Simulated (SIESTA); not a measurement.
Write the native input for SIESTA 5.4.2 that does the following.

```
Task                : single point
Functional          : PBE
Potentials or basis : PseudoDojo 0.4 standard (PBE files)
Basis               : DZP (energy shift 0.003 Ry; two zetas on semicore shells)
Grid cutoff         : 800 Ry
Energy shift        : 0.003 Ry
k mesh              : 10 × 10 × 8
Occupations         : fermi-dirac, width 0.05 eV
Spin                : collinear spin, ferromagnetic start
Starting moments    : [1.0, 1.0] μB
```

Crystal: TiNi.

```
Ni Ti
1.0
     2.73580    0.00000    0.00000
     0.00000    2.73580    0.00000
     0.00000    0.00000    3.58141
Ni Ti
1 1
Direct
  0.00542 0.00515 0.00068
  0.50871 0.48873 0.48423
```

The cell comes from a database or a generator and needn't be the stable form of this composition.

The cell isn't the ideal one: atoms moved at random, drawn with an rms of 0.05 Å.

One way to write it, as run:

TiNi.fdf

```
SystemName                      TiNi
SystemLabel                     TiNi
NumberOfSpecies                 2
NumberOfAtoms                   2
%block ChemicalSpeciesLabel
  1  28 Ni
  2  22 Ti
%endblock ChemicalSpeciesLabel
%include structure.fdf

%block kgrid.MonkhorstPack
   10   0   0  0.0
    0  10   0  0.0
    0   0   8  0.0
%endblock kgrid.MonkhorstPack
XC.Functional                   GGA
XC.Authors                      PBE
PAO.BasisSize                   DZP
PAO.EnergyShift                 0.003 Ry
Mesh.Cutoff                     800 Ry
Spin                            polarized
%block DM.InitSpin
    1   1.000
    2   1.000
%endblock DM.InitSpin
OccupationFunction              FD
ElectronicTemperature           0.05 eV
MaxSCFIterations                200
SCF.MustConverge                false
SCF.Mixer.Method                Pulay
SCF.Mixer.Weight                0.1
SCF.Mixer.History               10
SCF.DM.Tolerance                5.0e-05
SCF.H.Tolerance                 1.0e-03 eV
WriteForces                     true
Charge.Mulliken                 end
%block PAO.Basis
  Ni 5
  n=3 0 2
    2.432 0.000
  n=4 0 2
    7.095 0.000
  n=3 1 2
    2.716 0.000
  n=4 1 1
    7.095
  n=3 2 2
    4.466 0.000
  Ti 5
  n=3 0 2
    3.144 0.000
  n=4 0 2
    8.756 0.000
  n=3 1 2
    3.568 0.000
  n=4 1 1
    8.756
  n=3 2 2
    6.267 0.000
%endblock PAO.Basis
```

structure.fdf

```
LatticeConstant                 1.0 Ang
%block LatticeVectors
     2.7358030000     0.0000000000     0.0000000000
     0.0000000000     2.7358030000     0.0000000000
     0.0000000000     0.0000000000     3.5814100000
%endblock LatticeVectors
AtomicCoordinatesFormat         Fractional
%block AtomicCoordinatesAndAtomicSpecies
     0.0054160000     0.0051500000     0.0006780000  1  Ni
     0.5087070000     0.4887320000     0.4842280000  2  Ti
%endblock AtomicCoordinatesAndAtomicSpecies
```

Potentials or basis: PseudoDojo 0.4 standard (PBE files), DZP (energy shift 0.003 Ry; two zetas on semicore shells).

Launch:

```console
$ siesta < TiNi.fdf > TiNi.out 2>&1
```

It gave:

* Pressure: -0.4 GPa
* Largest force: 0.367 eV/Å
* Band gap on the k mesh: none (metal or under the smearing width)
* Net moment: 0.00 μB per cell

Caveat: short orbitals over semicore shells can move pressures by several GPa; the basis of atomic orbitals isn't converged, which shifts pressures, moduli and gaps.

It took 5.9 min on 1 thread of Intel(R) Xeon(R) 6975P-C (Granite Rapids), on a shared host, peak memory 0.35 GiB.
